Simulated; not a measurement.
# LiCu2P2: further runs on the relaxed cell

The task, for LiCu2P2: compute bands, density of states and charges and compare with the cell as listed.

Program: an electronic-structure code. Level of theory: DFT PBE, scalar-relativistic, plane waves, PAW. These are calculated values, not measurements.

1 further run of the same task is left out (set aside as unsound or not needed).

## (1) The structure to begin with

Symmetry: I4/mmm, No. 139, tetragonal system. Conventional cell: a = 3.899 Å, b = 3.899 Å, c = 9.529 Å, α = 90.00°, β = 90.00°, γ = 90.00°. Around Li (site symmetry 4/mmm) lie 8 P at 2.96 Å and 8 Cu at 3.08 Å. Around Cu (site symmetry -4m2) lie 4 P at 2.34 Å. Around P (site symmetry 4mm) lie 1 P at 2.16 Å and 4 Cu at 2.34 Å and 4 Li at 2.96 Å.

As a file:

```
CELL_PARAMETERS angstrom
-1.94973 1.94973 4.76450
1.94973 -1.94973 4.76450
1.94973 1.94973 -4.76450
ATOMIC_POSITIONS crystal
Li 0.00000 0.00000 0.00000
Cu 0.75000 0.25000 0.50000
Cu 0.25000 0.75000 0.50000
P 0.38672 0.38672 0.00000
P 0.61328 0.61328 0.00000
```

This cell was relaxed beforehand with the same method: volume 14.49 Å³/atom, gap on the mesh none (metal).

## (2) Electronic structure at the relaxed geometry

input.yaml

```yaml
crystal:
  lattice:
    - [-1.9497301533, 1.9497301533, 4.7645049026]
    - [1.9497301533, -1.9497301533, 4.7645049026]
    - [1.9497301533, 1.9497301533, -4.7645049026]
  atoms:
    - { symbol: Li, position: [0.0, 0.0, 0.0] }
    - { symbol: Cu, position: [0.75, 0.25, 0.5] }
    - { symbol: Cu, position: [0.25, 0.75, 0.5] }
    - { symbol: P, position: [0.3867237637, 0.3867237637, 0.0] }
    - { symbol: P, position: [0.6132762363, 0.6132762363, 0.0] }
basis:
  ecutwfc: 420
kpoints:
  mp_grid: { grid: [14, 14, 14] }
  band_path:
    path:
      - [[0.0, 0.0, 0.0], [0.0, 0.0, 0.5], [0.25, 0.25, 0.25], [0.0, 0.5, 0.0], [0.0, 0.0, 0.0], [0.5, 0.5, -0.5], [0.29186523, 0.70813477, -0.29186523]]
      - [[-0.29186523, 0.29186523, 0.29186523], [0.0, 0.0, 0.0]]
      - [[0.0, 0.0, 0.5], [-0.08373046, 0.08373046, 0.5]]
      - [[0.5, 0.5, -0.08373046], [0.5, 0.5, -0.5]]
    npoints: 14
hamiltonian:
  xc: pbe
scf:
  occupations: { method: gaussian, width: 0.1 }
  n_extra_bands: 12
output:
  forces: true
  stress: true
  eigenvalues: true
  populations: true
  dos: { projected: true, de: 0.02, nscf_kmesh: { grid: [21, 21, 21] } }
  bader: true
  write_density: true
  write_potential: true
  elf: true
  volumetric_format: npy
```

Started as:

```sh
$ dft run input.yaml --threads 1 --pin off --max-ram 2560MiB --backend cpu --events-out ev --progress --plain --runs-dir out
```

The program printed:

```text
Warning: RAYON_NUM_THREADS=1 ignored (pool sized by the plan → 1); use --threads N
scf.n_extra_bands = 12 over 26 filled bands (N_el = 51.0): the run solves 38 bands
Engine: dft, aarch64-unknown-linux-gnu
Pseudopotentials: kind: paw
Pseudopotential: Li, paw, valence charge 3, recommended cutoff 420 eV (normal), Li.paw
Pseudopotential: Cu, paw, valence charge 19, recommended cutoff 420 eV (normal), Cu.paw
Pseudopotential: P, paw, valence charge 5, recommended cutoff 420 eV (normal), P.paw
Functional definition: PBE
  parameter kappa = 0.804
  parameter beta = 0.06672455060314922
  exchange = pbe_x(kappa = kappa, mu = beta*pi^2/3)
  correlation = pbe_c(beta = beta)
Crystal: 5 atoms, lattice volume = 72.448 Å³
Basis set: ecut = 420 eV, 1387 PW (Γ), exchange–correlation on 80×80×80 points (8 copies of the dense FFT grid, shifted against one another)
Bands: 38, of which v1, the nominal top of the filled ones, is band 26 counted from 1 (25 counted from 0)
Symmetry: 16 space group operations
Space group: I4/mmm (ITA 139), of the structure as read, at distance tolerance 4.2e-5 Å
k-points: 244 of 2744
Non-local potential: Li, projectors of the file, l = 0: 3, l = 1: 2, l = 2: 1
Non-local potential: Cu, projectors of the file, l = 0: 3, l = 1: 2, l = 2: 3, l = 3: 1
Non-local potential: P, projectors of the file, l = 0: 2, l = 1: 2, l = 2: 2
PAW form: soft (Blöchl's): semilocal exchange-correlation on the pseudo side does not see the compensation charge
PAW one-centre angular grid: Li, 110 points (default); XC on 64 Gauss nodes
PAW one-centre angular grid: Cu, 590 points (default); XC on 64 Gauss nodes
PAW one-centre angular grid: P, 110 points (default); XC on 64 Gauss nodes
Initial density: superposition of atomic densities (neutral atoms: chi_scale 0, normalization atom), corrected by the library's trained network
Initial wavefunctions: pseudopotential atomic-orbital guess
Functional: x = pbe(κ = 0.804, μ = 0.2195149727645171), c = pbe(β = 0.06672455060314922)
SCF iter   1: F=—  HF=-14968.082951 eV  |F-HF|=—  |Δ(HF+E_count)|=         —  Δρ=1.87e-3  dr2=3.06e-3  ethr=1.77e-3  ⟨swp⟩=7.2  Hψ=46705  notcnv=0  defer=385
preconditioner: auto → Kerker (q_TF=auto, 2.573 Å⁻¹)  [metal: Δε(μ)=0.030 eV  Ē_g=11.114 eV  σ=0.100 eV  W_gap=0.17  n_scr=22 (ndim 8)  ℏωp=25.1 eV  f_vac=0.000  D(μ)=1.14/eV (n_scr^D=2)]
SCF iter   2: F=—  HF=-14968.082770 eV  |F-HF|=—  |Δ(HF+E_count)|=   1.82e-4  Δρ=1.14e-3  dr2=7.61e-4  ethr=5.99e-6  ⟨swp⟩=2.8  Hψ=16043  notcnv=0  defer=473
SCF iter   3: F=—  HF=-14968.082848 eV  |F-HF|=—  |Δ(HF+E_count)|=   7.80e-5  Δρ=5.39e-4  dr2=2.80e-4  ethr=1.49e-6  ⟨swp⟩=2.0  Hψ=10797  notcnv=0  defer=473
SCF iter   4: F=—  HF=-14968.082887 eV  |F-HF|=—  |Δ(HF+E_count)|=   3.92e-5  Δρ=1.66e-4  dr2=3.23e-5  ethr=5.50e-7  ⟨swp⟩=2.0  Hψ=11705  notcnv=0  defer=473
SCF iter   5: F=—  HF=-14968.082885 eV  |F-HF|=—  |Δ(HF+E_count)|=   1.47e-6  Δρ=7.09e-5  dr2=4.69e-6  ethr=6.33e-8  ⟨swp⟩=2.0  Hψ=11827  notcnv=0  defer=473
SCF iter   6: F=—  HF=-14968.082885 eV  |F-HF|=—  |Δ(HF+E_count)|=   8.03e-8  Δρ=1.56e-5  dr2=4.39e-7  ethr=9.21e-9  ⟨swp⟩=2.0  Hψ=11932  notcnv=0  defer=473
SCF iter   7: F=—  HF=-14968.082885 eV  |F-HF|=—  |Δ(HF+E_count)|=   2.91e-8  Δρ=2.02e-5  dr2=3.39e-7  ethr=1.96e-10  ⟨swp⟩=16.1  Hψ=70922  notcnv=0
SCF iter   8: F=-14968.082885 eV  HF=-14968.082885 eV  |F-HF|=7.17e-8  |Δ(HF+E_count)|=   4.23e-8  Δρ=8.76e-6  dr2=5.41e-8  ethr=1.96e-10  ⟨swp⟩=7.6  Hψ=50981  notcnv=0
SCF 1 converged in 8 iterations: F = -14968.082885 eV  dr2 = 5.41e-8
NSCF: frozen V_eff on 130 k-points
NSCF: frozen V_eff on 726 k-points
SCF converged after 8 iterations
Free energy (F): -14968.082885 eV
Harris-Foulkes:  -14968.082885 eV  (|F-HF|=7.17e-8)
Internal energy: -14968.077170 eV  (E = F + TS)
E sigma→0 (E₀):  -14968.080028 eV
Entropy (-TS):   -0.005715 eV (-1.143 meV/atom)
Fermi energy:    10.302774 eV
--- Per-component energies (eV) ---
  E_band       = -1019.826581
  E_kinetic    = 763.847412
  E_local      = -11955.778432  (includes V_loc(G=0)·N_el)
  E_nonlocal   = 813.598449
  E_hartree    = 5329.164617
  E_xc         = -314.486884
  E_vxc        = -368.789310  (∫ρ·V_xc dr)
  E_paw        = -4485.170905  (= ΣΔE_a)
  E_vpaw       = -931.064180  (= ΣTr[D̂ρ^β])
  E_aug_tail   = 0.000690  (compensation charges beyond the density's cutoff)
  E_ewald      = -5119.252116
  E_smearing   = -0.005715  (= −TS)
  E_closure    = -0.000000  (closes the sum)
  Σ components = -14968.082885   (vs F -14968.082885, Δ=0.00e0)
--- Forces (eV/Å), atoms counted from 1 ---
  atom   1  Li     0.00000000    -0.00000000     0.00000000
  atom   2  Cu     0.00000000     0.00000000     0.00000000
  atom   3  Cu     0.00000000     0.00000000     0.00000000
  atom   4  P     -0.00000000    -0.00000000    -0.00045516
  atom   5  P     -0.00000000    -0.00000000     0.00045516
  max |Σ_I F_I| component: 1.73e-17 eV/Å
--- Stress (GPa, compression-positive) ---
       -0.005530       0.000000       0.000000
        0.000000      -0.005530       0.000000
       -0.000000       0.000000      -0.004744
  P = ⅓ Tr σ = -0.0053 GPa (-0.053 kbar)
--- Band table (eV; the first three rows and the last of 244) ---
  k-point 0: bands = ["-102.9363", "-102.9333", "-60.3223", "-60.3223", "-60.3047", "-60.3013", "-60.3013", "-60.3009", "-36.7140", "-3.3647", "0.7510", "2.9721", "5.3200", "5.3200", "6.0285", "6.1245", "6.6559", "6.6559", "7.0200", "7.1379", "7.3601", "7.8235", "8.6818", "8.6818", "9.5627", "9.5627", "12.7526", "12.7741", "13.3175", "13.6118", "17.3945", "17.4526", "17.4526", "17.9611", "19.4408", "19.6013", "19.6013", "21.5119"]
  k-point 1: bands = ["-102.9362", "-102.9334", "-60.3225", "-60.3212", "-60.3046", "-60.3024", "-60.3012", "-60.3010", "-36.7140", "-3.3127", "0.7524", "3.0158", "5.2533", "5.3275", "6.0606", "6.1429", "6.5929", "6.6957", "7.0036", "7.1257", "7.3282", "7.6601", "8.5038", "8.6412", "9.3368", "9.5050", "13.0192", "13.0550", "13.6587", "14.0156", "16.6088", "17.1939", "17.5677", "17.7125", "19.4828", "19.6195", "19.8453", "21.4852"]
  k-point 2: bands = ["-102.9360", "-102.9336", "-60.3227", "-60.3180", "-60.3056", "-60.3043", "-60.3012", "-60.3009", "-36.7139", "-3.1626", "0.7548", "3.1391", "5.0888", "5.3452", "6.1425", "6.1823", "6.3380", "6.8363", "6.9535", "7.0926", "7.2440", "7.3542", "8.1043", "8.5758", "8.8439", "9.3529", "13.6954", "13.7325", "14.4855", "15.0419", "15.2606", "16.8013", "17.0146", "17.8621", "18.9312", "19.6773", "20.0552", "21.4491"]
  k-point 243: bands = ["-102.9363", "-102.9334", "-60.3224", "-60.3224", "-60.3047", "-60.3013", "-60.3013", "-60.3009", "-36.7140", "-2.5447", "-1.3927", "4.3389", "5.7888", "5.7888", "6.0360", "6.0524", "6.0524", "6.2477", "7.0142", "7.3629", "7.7212", "7.7212", "7.8234", "8.8317", "11.6635", "11.8285", "12.2471", "12.2471", "12.3193", "14.5919", "14.5919", "15.1096", "16.2493", "19.5441", "19.5832", "19.5832", "19.6967", "21.2161"]
--- Löwdin populations: 5 sites ---
  site symbol       q [e]
     0     Li      2.3689
     1     Cu     18.4062
     2     Cu     18.4062
     3      P      5.6447
     4      P      5.6447
  spilling = 0.010376 (of n_electrons = 51.000000)
--- Bader charges: 5 sites ---
  site symbol  charge [e]  shift [e]
     0     Li      0.8923     0.0003
     1     Cu      0.1844     0.0043
     2     Cu      0.1844     0.0043
     3      P     -0.6305     0.0042
     4      P     -0.6306     0.0042
  estimated error of the sums over rays = 4.8e-4 e
```

Run time: 2.6 min. Hardware: 1 thread of Arm Neoverse V2, shared host; peak memory 1.2 GiB.

Site by site:

```
atom  Löwdin electrons  Bader charge (e)  Bader volume (Å³)
 Li1              2.37             +0.89                4.1
 Cu2             18.41             +0.18               13.6
 Cu3             18.41             +0.18               13.6
  P4              5.64             -0.63               20.6
  P5              5.64             -0.63               20.6
```

The Löwdin counts miss 0.53 of the 51 electrons, which the atomic orbitals do not span, so they are no charges.

bands.tsv at the labelled points (eV, zero at the Fermi level; the bands nearest the Fermi level):

```tsv
point	band 23	band 24	band 25	band 26	band 27	band 28	band 29	band 30
Γ	-1.62	-1.62	-0.74	-0.74	2.45	2.47	3.02	3.31
X	-3.12	-2.28	-1.90	-1.24	0.99	2.53	2.67	5.72
P	-2.70	-2.70	-1.78	-1.78	0.76	3.67	4.17	4.54
N	-2.55	-1.06	-0.79	0.67	1.73	2.27	4.02	4.73
Γ	-1.62	-1.62	-0.74	-0.74	2.45	2.47	3.02	3.31
M	-2.48	-1.47	1.36	1.53	1.94	1.94	2.02	4.29
S	-1.80	-1.53	-1.33	1.14	2.09	3.05	3.86	4.26
S0	-1.80	-1.53	-1.33	1.14	2.09	3.05	3.86	4.26
Γ	-1.62	-1.62	-0.74	-0.74	2.45	2.47	3.02	3.31
X	-3.12	-2.28	-1.90	-1.24	0.99	2.53	2.67	5.72
R	-2.91	-2.28	-1.72	-1.02	1.14	2.65	2.73	5.60
G	-2.91	-2.28	-1.72	-1.02	1.14	2.65	2.73	5.60
M	-2.48	-1.47	1.36	1.53	1.94	1.94	2.02	4.29
```

States per cell in windows of 1 eV, from dos.tsv and pdos.tsv (zero at the Fermi level):

```csv
from,to,total,Cu 4s,Cu 3d,P 3p
-8,-7,0.11,0.02,0.01,0.07
-7,-6,2.00,0.30,0.34,1.25
-6,-5,2.81,0.17,1.01,1.51
-5,-4,5.26,0.11,3.48,1.55
-4,-3,11.24,0.04,10.28,0.64
-3,-2,3.40,0.05,2.46,0.63
-2,-1,2.72,0.10,1.23,1.14
-1,0,1.47,0.05,0.44,0.81
0,1,0.84,0.02,0.16,0.52
1,2,1.08,0.06,0.09,0.46
2,3,1.92,0.32,0.09,0.47
3,4,2.10,0.36,0.05,0.34
4,5,2.86,0.39,0.05,0.39
5,6,2.61,0.28,0.03,0.35
```

A further 22 or so states lie below the table's range.

Axes a, b and c in the maps are those of this run's conventional cell (a, b, c = 3.899, 3.899, 9.529 Å).

Density in a lattice plane of the grid's cell (edges 3.90 and 9.53 Å, at 0.000 of the third edge), which holds Li and Cu and P.

Values in e/Å³, 12 rows by 6 columns:
```
 0.05  0.05  0.08  0.10  0.08  0.05
 0.06  0.09  0.31  1.07  0.31  0.09
 0.19  0.23  3.39 70.00  3.39  0.23
 0.51  0.68  0.45  1.07  0.45  0.68
 0.22  0.62  0.21  0.10  0.21  0.62
 0.80  0.42  0.11  0.04  0.11  0.42
 0.22  0.62  0.21  0.10  0.21  0.62
 0.51  0.68  0.45  1.07  0.45  0.68
 0.19  0.23  3.39 70.00  3.39  0.23
 0.06  0.09  0.31  1.07  0.31  0.09
 0.05  0.05  0.08  0.10  0.08  0.05
 9.43  0.28  0.04  0.04  0.04  0.28
```
Columns run along the first of these edges and rows up along the second, over one cell in 6 and 12 even steps from the bottom left corner. Atoms in the plane (fractional): Li at (0.00, 0.00), Cu at (0.50, 0.75), Cu at (0.50, 0.25), P at (0.00, 0.39), P at (0.00, 0.61).

ELF in the same plane.

Ten even steps from ' ' (0.00) to '@' (1.00):
```
**::      ..      ::
    ....::::::....  
    ..::..........  
........::==::......
----::..++@@++..::--
++**++..::==::..++**
  ==%%++......++%%==
  ..##**--::--**##  
******==::..::==****
%%%%++::      ::++%%
******==::..::==****
    ##**--::--**##..
  ==%%++......++%%==
++**++..::==::..++**
----::..++@@++..::--
........::==::......
    ..........::..  
    ....::::::....  
**::      ..      ::
@@@@              @@
```
Columns run along the first of these edges and rows up along the second, over one cell in 10 and 20 even steps from the bottom left corner. Atoms in the plane (fractional): Li at (0.00, 0.00), Cu at (0.50, 0.75), Cu at (0.50, 0.25), P at (0.00, 0.39), P at (0.00, 0.61).

Both are smooth fields of the valence electrons: close to the nuclei they are not physical.

Outside the cores ELF peaks at 0.87 on the P–P line, 1.1 Å from P; 0.85 on the P–Cu line, 0.8 Å from P.

## (3) The cell as listed, for comparison

input.yaml

```yaml
crystal:
  lattice:
    - [-1.9435, 1.9435, 4.775]
    - [1.9435, -1.9435, 4.775]
    - [1.9435, 1.9435, -4.775]
  atoms:
    - { symbol: Li, position: [0.0, 0.0, 0.0] }
    - { symbol: Cu, position: [0.75, 0.25, 0.5] }
    - { symbol: Cu, position: [0.25, 0.75, 0.5] }
    - { symbol: P, position: [0.388, 0.388, 0.0] }
    - { symbol: P, position: [0.612, 0.612, 0.0] }
basis:
  ecutwfc: 420
kpoints:
  mp_grid: { grid: [14, 14, 14] }
hamiltonian:
  xc: pbe
scf:
  occupations: { method: gaussian, width: 0.1 }
output:
  forces: true
  stress: true
  eigenvalues: true
  populations: true
```

Started as:

```sh
$ dft run input.yaml --threads 1 --pin off --max-ram 2560MiB --backend cpu --events-out ev --progress --plain --runs-dir out
```

The program printed (excerpt; [...] marks lines left out):

```text
[...]
SCF converged after 8 iterations
Free energy (F): -14968.079679 eV
[...]
E sigma→0 (E₀):  -14968.076782 eV
Entropy (-TS):   -0.005794 eV (-1.159 meV/atom)
Fermi energy:    10.372720 eV
[...]
--- Forces (eV/Å), atoms counted from 1 ---
  atom   1  Li    -0.00000000     0.00000000    -0.00000000
  atom   2  Cu     0.00000000    -0.00000000     0.00000000
  atom   3  Cu     0.00000000    -0.00000000     0.00000000
  atom   4  P     -0.00000000    -0.00000000    -0.27621750
  atom   5  P      0.00000000     0.00000000     0.27621750
[...]
--- Stress (GPa, compression-positive) ---
        0.115976       0.000000       0.000000
        0.000000       0.115976       0.000000
        0.000000       0.000000       0.572267
  P = ⅓ Tr σ = 0.2681 GPa (2.681 kbar)
--- Band table (eV; the first three rows and the last of 244) ---
[...]
--- Löwdin populations: 5 sites ---
  site symbol       q [e]
     0     Li      2.3684
     1     Cu     18.4093
     2     Cu     18.4093
     3      P      5.6412
     4      P      5.6412
  spilling = 0.010404 (of n_electrons = 51.000000)
```

It took 33 s on 1 thread of Arm Neoverse V2, shared host; peak memory 0.61 GiB.

Site by site:

```csv
atom,Löwdin electrons
Li1,2.37
Cu2,18.41
Cu3,18.41
P4,5.64
P5,5.64
```

The Löwdin counts miss 0.53 of the 51 electrons, which the atomic orbitals do not span, so they are no charges.

## (4) Atoms relaxed in the listed cell

input.yaml, as its differences from that of step 3:

```diff
@@ -23,2 +23,5 @@
   eigenvalues: true
-  populations: true
+relax:
+  adjacent_minimum: "off"
+  f_tol: 0.01
+  max_steps: 40
```

Started as:

```sh
$ dft run input.yaml --threads 1 --pin off --max-ram 2560MiB --backend cpu --events-out ev --progress --plain --runs-dir out
```

The program printed (excerpt; [...] marks lines left out):

```text
Warning: output.stress: scf.convergence.dr2_threshold = 1e-7 eV (the SCF's general default) is looser than the 5e-10 eV advised for a printed stress (1e-10 eV for each atom of the cell: 5). What an SCF threshold leaves in a stress goes as its square root, and in the free energy as the [...]
Warning: RAYON_NUM_THREADS=1 ignored (pool sized by the plan → 1); use --threads N
[...]
Pseudopotentials: kind: paw
Pseudopotential: Li, paw, valence charge 3, recommended cutoff 420 eV (normal), Li.paw
Pseudopotential: Cu, paw, valence charge 19, recommended cutoff 420 eV (normal), Cu.paw
Pseudopotential: P, paw, valence charge 5, recommended cutoff 420 eV (normal), P.paw
Functional definition: PBE
[...]
Crystal: 5 atoms, lattice volume = 72.144 Å³
Basis set: ecut = 420 eV, 1387 PW (Γ), FFT grids on a1+a3, a2+a3, a3, exchange–correlation on 54×54×80 points (8 copies of the dense FFT grid, shifted against one another)
Bands: 31, of which v1, the nominal top of the filled ones, is band 26 counted from 1 (25 counted from 0)
[...]
--- Forces (eV/Å), atoms counted from 1 ---
  atom   1  Li    -0.00000000     0.00000000    -0.00000000
  atom   2  Cu     0.00000000     0.00000000     0.00000000
  atom   3  Cu     0.00000000    -0.00000000     0.00000000
  atom   4  P     -0.00000000    -0.00000000    -0.00401147
  atom   5  P     -0.00000000     0.00000000     0.00401147
[...]
--- Stress (GPa, compression-positive) ---
        0.462352      -0.000000      -0.000000
       -0.000000       0.462352       0.000000
       -0.000000      -0.000000      -0.012140
  P = ⅓ Tr σ = 0.3042 GPa (3.042 kbar)
--- Band table (eV; the first three rows and the last of 244) ---
[...]
--- Relaxed structure (4 steps of the walk, 4 accepted, 0 SCFs on fresh bases) ---
  F+E_penalty+E_count = -14968.08220866 eV   max|allowed force component| = 4.011e-3 eV/Å
  atoms:
    - { symbol: Li, position: [3.6329287455011765e-20, 3.632928745501174e-20, 8.670896327959e-36] }
    - { symbol: Cu, position: [0.7499999999999999, 0.25, 0.49999999999999994] }
    - { symbol: Cu, position: [0.25, 0.7499999999999999, 0.49999999999999994] }
    - { symbol: P, position: [0.38704427519567136, 0.38704427519567136, -1.610309318049528e-35] }
    - { symbol: P, position: [0.6129557248043286, 0.6129557248043286, -2.2296590557608851e-35] }
```

It took 93 s on 1 thread of Arm Neoverse V2, shared host; peak memory 0.64 GiB.

The steps of the relaxation:

```
step  E - E(step 1) (eV/cell)  largest force component (eV/Å)
   1                   0.0000                          0.2762
   2                  -0.0020                          0.1267
   3                  -0.0025                          0.0040
   4                  -0.0025                          0.0040
```

Step 1 is the start.

## (5) What came out

| quantity | value |
| --- | --- |
| gap | none (metal) |
| states at the Fermi level | 1.00 per eV per cell |
| Bader charges | Li +0.89, Cu +0.18, P -0.63 e |
| listed cell | 0.6 meV/atom above the relaxed cell, 0.3 GPa, gap none (metal) |
| listed cell, atoms relaxed | 0.1 meV/atom above the relaxed cell, 0.3 GPa, gap none (metal) |

In words: There is no gap at this level. Of the projected weight within 0.25 eV of the Fermi level, the largest part is P 3p (66 %) and Cu 3d (26 %). Bader charges reach 0.9 e, so charge transfer in this metal is strong. 
